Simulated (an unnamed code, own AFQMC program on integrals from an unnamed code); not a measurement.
**CHGe (doublet): quantum Monte Carlo beside coupled cluster, aug-cc-pVTZ**

How near does AFQMC come to the top of the ladder for CHGe (doublet)?

Method: aug-cc-pVTZ, frozen cores; program: unnamed code, Gaussian basis, and an in-house AFQMC program on its integrals; all values are calculated.

Plan: PBE (unrestricted); CCSD(T) on UHF; r2SCAN (unrestricted); PBE0 (unrestricted); CCSD(T) on UHF; B3LYP (unrestricted); wB97M-V (unrestricted); CCSD(T) on UHF; B2PLYP (unrestricted); Phaseless AFQMC, CISD trial on UHF; Phaseless AFQMC, single-determinant trial on UHF.

4 further runs of the same task are left out: 4 that didn't finish.

### Step 1. What is computed

The geometry is a PBE0/def2-TZVP stationary point (not a proven minimum). No spin-orbit coupling is included. The filled d shell of Ge may be among the frozen orbitals whatever the setting's name suggests; the logs give the count.

3 atoms, charge 0, spin multiplicity 2.

Atoms are counted from 1 here; the program's logs count them from 0.

Bond lengths: Ge1–C2 1.782 Å, Ge1–H3 1.541 Å. Angles: C2–Ge1–H3 180.0°.

### Step 2. PBE (unrestricted)

The input, in.yaml:

```yaml
crystal:
  periodic: [false, false, false]
  atoms:
    - {symbol: Ge, position_ang: [0.000000, 0.000000, 0.080265]}
    - {symbol: C, position_ang: [0.000000, 0.000000, -1.701841]}
    - {symbol: H, position_ang: [0.000000, 0.000000, 1.621576]}
basis:
  gaussian: {orbitals: aug-cc-pVTZ}
magnetization: {spin_polarized: true, initial_magnetization: 1}
hamiltonian: {xc: {name: PBE}}
output: {orbitals: {seedname: orbitals}}
```

Started as:

```bash
dft run in.yaml --threads 1 --pin off --events-out ev --progress --plain --max-ram 8192MiB --backend cpu
```

The log of the run:

```text
Functional definition: PBE
  name "PBE"
  cite "Perdew, Burke & Ernzerhof, Phys. Rev. Lett. 77, 3865 (1996) doi:10.1103/PhysRevLett.77.3865"
  parent pbe
  parameter kappa = 0.804
  parameter beta = 0.06672455060314922
  exchange = pbe_x(kappa = kappa, mu = beta*pi^2/3)
  correlation = pbe_c(beta = beta)
696 factors; their error is unknown
mean field evaluation 1: about -57543.0561 eV, gradient 4.9e1 eV
mean field evaluation 2: about -57448.6133 eV, gradient 9.4e1 eV
mean field evaluation 4: about -57555.4629 eV, gradient 1.3e1 eV
mean field evaluation 8: about -57556.7229 eV, gradient 1.6e-1 eV
mean field evaluation 16: about -57556.7091 eV, gradient 6.5e-4 eV
mean field evaluation 32: about -57556.7091 eV, gradient 3.4e-3 eV
mean field -57556.70909469 eV, -2115.1700458913 hartree, gradient 2.4e-5 eV, S^2 0.753404; 7 other end points of the search recorded, 0 dependent functions left out
reference -57556.70914384 eV, -2115.1700476976 hartree; 20, 19 occupied and 108, 109 virtual orbitals, 696 factors
Total energy: -57556.70914384 eV, -2115.1700476976 hartree
```

It took 8.5 s on 1 thread of AMD EPYC 7R13 (Zen 3), shared host; peak memory 0.74 GiB.

From the report: ⟨S²⟩ of the determinant 0.753 (pure doublet: 0.75).

### Step 3. CCSD(T) on UHF

in.yaml: that of step 2 with these lines changed.

```diff
@@ -9,3 +9,2 @@
 magnetization: {spin_polarized: true, initial_magnetization: 1}
-hamiltonian: {xc: {name: PBE}}
-output: {orbitals: {seedname: orbitals}}
+correlation: {method: ccsd_t, electrons: outside_noble_gas, hamiltonian_folder: ham}
```

Started as:

```bash
dft run in.yaml --threads 1 --pin off --events-out ev --progress --plain --max-ram 24576MiB --backend cuda --devices 0, --max-vram 18GiB
```

The log of the run (excerpt; [...] marks lines left out):

```text
Functional definition: HF
  name "HF"
  cite "Fock, Z. Phys. 61, 126 (1930) doi:10.1007/BF01340294"
  parent pbe
[...]
782 factors; integrals over basis functions are off by at most 1.3e-3 eV
[...]
mean field -57515.12228081 eV, -2113.6417586696 hartree, gradient 2.6e-6 eV, S^2 2.168090; 24 other end points of the search recorded, 0 dependent functions left out
determinant -57515.12228081 eV, -2113.6417586696 hartree, with singles and doubles -57521.03537229 eV, -2113.8590607735 hartree
determinant -57515.11733167 eV, -2113.6415767921 hartree, with singles and doubles -57522.07928497 eV, -2113.8974238571 hartree
determinant -57515.06243153 eV, -2113.6395592493 hartree, with singles and doubles -57522.06676243 eV, -2113.8969636620 hartree
determinant -57514.79239498 eV, -2113.6296355892 hartree, with singles and doubles -57522.16120185 eV, -2113.9004342467 hartree
[...]
determinant -57515.06243153 eV, -2113.6395592493 hartree, with singles and doubles -57522.01085512 eV, -2113.8949091063 hartree
determinant -57514.79239498 eV, -2113.6296355892 hartree, with singles and doubles -57522.04870609 eV, -2113.8963001037 hartree
determinant -57514.78184161 eV, -2113.6292477599 hartree, with singles and doubles -57522.05253121 eV, -2113.8964406745 hartree
15 core orbitals not correlated: weight in the atoms' cores, before any rotation towards them, 0.998 or more for the frozen orbitals, at most 0.001 for the correlated occupied ones
reference -57514.78184161 eV, -2113.6292477599 hartree; 5, 4 occupied and 108, 109 virtual orbitals, 782 factors
second order -6.78057919 eV of doubles, -0.00000000 eV of singles
cycle   1  -7.27069192 eV  change   -2.3e-6 eV  update   1.1e-4
[...]
cycle   3  -7.27069105 eV  change    6.3e-8 eV  update   8.7e-6
perturbative correction -0.52648720 eV, -0.0193480479 hartree
Total energy: -57522.57901986 eV, -2113.9157887755 hartree
```

Run time: 20 s. Hardware: 1 × NVIDIA H100 80GB HBM3 with 1 thread of AMD EPYC 7R13 (Zen 3), shared host; peak host memory 0.87 GiB.

From the report: ⟨S²⟩ of the determinant 0.763 (pure doublet: 0.75); correlation -7.7972 eV; T1 0.037; largest double amplitude 0.06.

This run also writes the integrals to the folder ham.

### Step 4. r2SCAN (unrestricted)

in.yaml: that of step 3 with these lines changed.

```diff
@@ -9,2 +9,2 @@
 magnetization: {spin_polarized: true, initial_magnetization: 1}
-correlation: {method: ccsd_t, electrons: outside_noble_gas, hamiltonian_folder: ham}
+hamiltonian: {xc: {name: r2SCAN}}
```

Started as:

```bash
dft run in.yaml --threads 1 --pin off --events-out ev --progress --plain --max-ram 8192MiB --backend cpu
```

The log of the run (excerpt; [...] marks lines left out):

```text
Functional definition: r2SCAN
  name "r2SCAN"
  cite "Furness, Kaplan, Ning, Perdew & Sun, J. Phys. Chem. Lett. 11, 8208 (2020) doi:10.1021/acs.jpclett.0c02405"
  cite "Furness, Kaplan, Ning, Perdew & Sun, J. Phys. Chem. Lett. 11, 9248 (2020) doi:10.1021/acs.jpclett.0c03077"
  parent r2scan
[...]
696 factors; their error is unknown
[...]
mean field -57565.60648135 eV, -2115.4970188202 hartree, gradient 2.3e-5 eV, S^2 0.757925; 4 other end points of the search recorded, 0 dependent functions left out
reference -57565.60650287 eV, -2115.4970196111 hartree; 20, 19 occupied and 108, 109 virtual orbitals, 696 factors
Total energy: -57565.60650287 eV, -2115.4970196111 hartree
```

Run time: 13 s. Hardware: 1 thread of AMD EPYC 7R13 (Zen 3), shared host; peak memory 0.74 GiB.

From the report: ⟨S²⟩ of the determinant 0.758 (pure doublet: 0.75).

### Step 5. PBE0 (unrestricted)

in.yaml: that of step 4 with these lines changed.

```diff
@@ -9,2 +9,3 @@
 magnetization: {spin_polarized: true, initial_magnetization: 1}
-hamiltonian: {xc: {name: r2SCAN}}
+hamiltonian: {xc: {name: PBE0}}
+output: {orbitals: {seedname: orbitals}}
```

Launched as before.

The log of the run:

```text
Functional definition: PBE0
  name "PBE0"
  cite "Adamo & Barone, J. Chem. Phys. 110, 6158 (1999) doi:10.1063/1.478522"
  cite "Perdew, Burke & Ernzerhof, Phys. Rev. Lett. 77, 3865 (1996) doi:10.1103/PhysRevLett.77.3865"
  parent pbe
  parameter a = 0.25
  parameter kappa = 0.804
  parameter beta = 0.06672455060314922
  exchange = (1 - a)*pbe_x(kappa = kappa, mu = beta*pi^2/3) + a*exact_x
  correlation = pbe_c(beta = beta)
762 factors; their error is unknown
mean field evaluation 1: about -57549.4533 eV, gradient 3.7e1 eV
mean field evaluation 2: about -57488.0324 eV, gradient 8.1e1 eV
mean field evaluation 4: about -57557.5296 eV, gradient 3.3e0 eV
mean field evaluation 8: about -57557.6134 eV, gradient 1.0e-1 eV
mean field evaluation 16: about -57557.8598 eV, gradient 1.3e-3 eV
mean field evaluation 32: about -57557.6453 eV, gradient 1.4e0 eV
mean field -57557.85984401 eV, -2115.2123351486 hartree, gradient 3.6e-5 eV, S^2 0.756560; 3 other end points of the search recorded, 0 dependent functions left out
reference -57557.85987905 eV, -2115.2123364364 hartree; 20, 19 occupied and 108, 109 virtual orbitals, 762 factors
Total energy: -57557.85987905 eV, -2115.2123364364 hartree
```

It took 9.5 s on 1 thread of AMD EPYC 7R13 (Zen 3), shared host; peak memory 0.74 GiB.

From the report: ⟨S²⟩ of the determinant 0.757 (pure doublet: 0.75).

### Step 6. CCSD(T) on UHF

in.yaml: that of step 5 with these lines changed.

```diff
@@ -7,5 +7,4 @@
 basis:
-  gaussian: {orbitals: aug-cc-pVTZ}
+  gaussian: {orbitals: "def2-TZVPPD.json"}
 magnetization: {spin_polarized: true, initial_magnetization: 1}
-hamiltonian: {xc: {name: PBE0}}
-output: {orbitals: {seedname: orbitals}}
+correlation: {method: ccsd_t, electrons: outside_noble_gas}
```

Started as:

```bash
dft run in.yaml --threads 1 --pin off --events-out ev --progress --plain --max-ram 24576MiB --backend cuda --devices 0, --max-vram 18GiB
```

The log of the run (excerpt; [...] marks lines left out):

```text
Functional definition: HF
  name "HF"
  cite "Fock, Z. Phys. 61, 126 (1930) doi:10.1007/BF01340294"
  parent pbe
[...]
659 factors; integrals over basis functions are off by at most 1.4e-3 eV
[...]
mean field -57514.08405288 eV, -2113.6036044972 hartree, gradient 1.9e-6 eV, S^2 2.168384; 24 other end points of the search recorded, 0 dependent functions left out
determinant -57514.08405288 eV, -2113.6036044972 hartree, with singles and doubles -57519.92352483 eV, -2113.8182011329 hartree
determinant -57514.07476745 eV, -2113.6032632638 hartree, with singles and doubles -57520.96044924 eV, -2113.8563074021 hartree
determinant -57514.01471722 eV, -2113.6010564584 hartree, with singles and doubles -57520.93948934 eV, -2113.8555371403 hartree
determinant -57513.73323402 eV, -2113.5907121417 hartree, with singles and doubles -57521.05246625 eV, -2113.8596889651 hartree
[...]
determinant -57514.08405288 eV, -2113.6036044972 hartree, with singles and doubles -57519.99185744 eV, -2113.8207123100 hartree
determinant -57514.07476745 eV, -2113.6032632638 hartree, with singles and doubles -57520.91575309 eV, -2113.8546648489 hartree
determinant -57514.01471722 eV, -2113.6010564584 hartree, with singles and doubles -57520.89524683 eV, -2113.8539112578 hartree
determinant -57513.73323402 eV, -2113.5907121417 hartree, with singles and doubles -57520.93698047 eV, -2113.8554449409 hartree
15 core orbitals not correlated: weight in the atoms' cores, before any rotation towards them, 0.998 or more for the frozen orbitals, at most 0.001 for the correlated occupied ones
reference -57513.73323402 eV, -2113.5907121417 hartree; 5, 4 occupied and 88, 89 virtual orbitals, 659 factors
second order -6.69690003 eV of doubles, -0.00000000 eV of singles
cycle   1  -7.20374864 eV  change   -2.2e-6 eV  update   2.3e-6
perturbative correction -0.51600061 eV, -0.0189626728 hartree
Total energy: -57521.45298327 eV, -2113.8744076942 hartree
```

Run time: 19 s. Hardware: 1 × NVIDIA H100 80GB HBM3 with 1 thread of AMD EPYC 7R13 (Zen 3), shared host; peak host memory 0.83 GiB.

From the report: ⟨S²⟩ of the determinant 0.763 (pure doublet: 0.75); correlation -7.7197 eV; T1 0.036; largest double amplitude 0.12.

### Step 7. B3LYP (unrestricted)

in.yaml: that of step 6 with these lines changed.

```diff
@@ -7,4 +7,4 @@
 basis:
-  gaussian: {orbitals: "def2-TZVPPD.json"}
+  gaussian: {orbitals: aug-cc-pVTZ}
 magnetization: {spin_polarized: true, initial_magnetization: 1}
-correlation: {method: ccsd_t, electrons: outside_noble_gas}
+hamiltonian: {xc: {name: B3LYP}}
```

Started as:

```bash
dft run in.yaml --threads 1 --pin off --events-out ev --progress --plain --max-ram 8192MiB --backend cpu
```

The log of the run (excerpt; [...] marks lines left out):

```text
Functional definition: B3LYP
  name "B3LYP"
  cite "Stephens, Devlin, Chabalowski & Frisch, J. Phys. Chem. 98, 11623 (1994) doi:10.1021/j100096a001"
  cite "Becke, Phys. Rev. A 38, 3098 (1988) doi:10.1103/PhysRevA.38.3098"
  cite "Lee, Yang & Parr, Phys. Rev. B 37, 785 (1988) doi:10.1103/PhysRevB.37.785"
  cite "Vosko, Wilk & Nusair, Can. J. Phys. 58, 1200 (1980) doi:10.1139/p80-159"
[...]
753 factors; their error is unknown
[...]
mean field -57567.79962249 eV, -2115.5776152706 hartree, gradient 5.7e-5 eV, S^2 0.755092; 4 other end points of the search recorded, 0 dependent functions left out
reference -57567.79984402 eV, -2115.5776234117 hartree; 20, 19 occupied and 108, 109 virtual orbitals, 753 factors
Total energy: -57567.79984402 eV, -2115.5776234117 hartree
```

It took 10 s on 1 thread of AMD EPYC 7R13 (Zen 3), shared host; peak memory 0.74 GiB.

From the report: ⟨S²⟩ of the determinant 0.755 (pure doublet: 0.75).

[end of part 1 of 2]
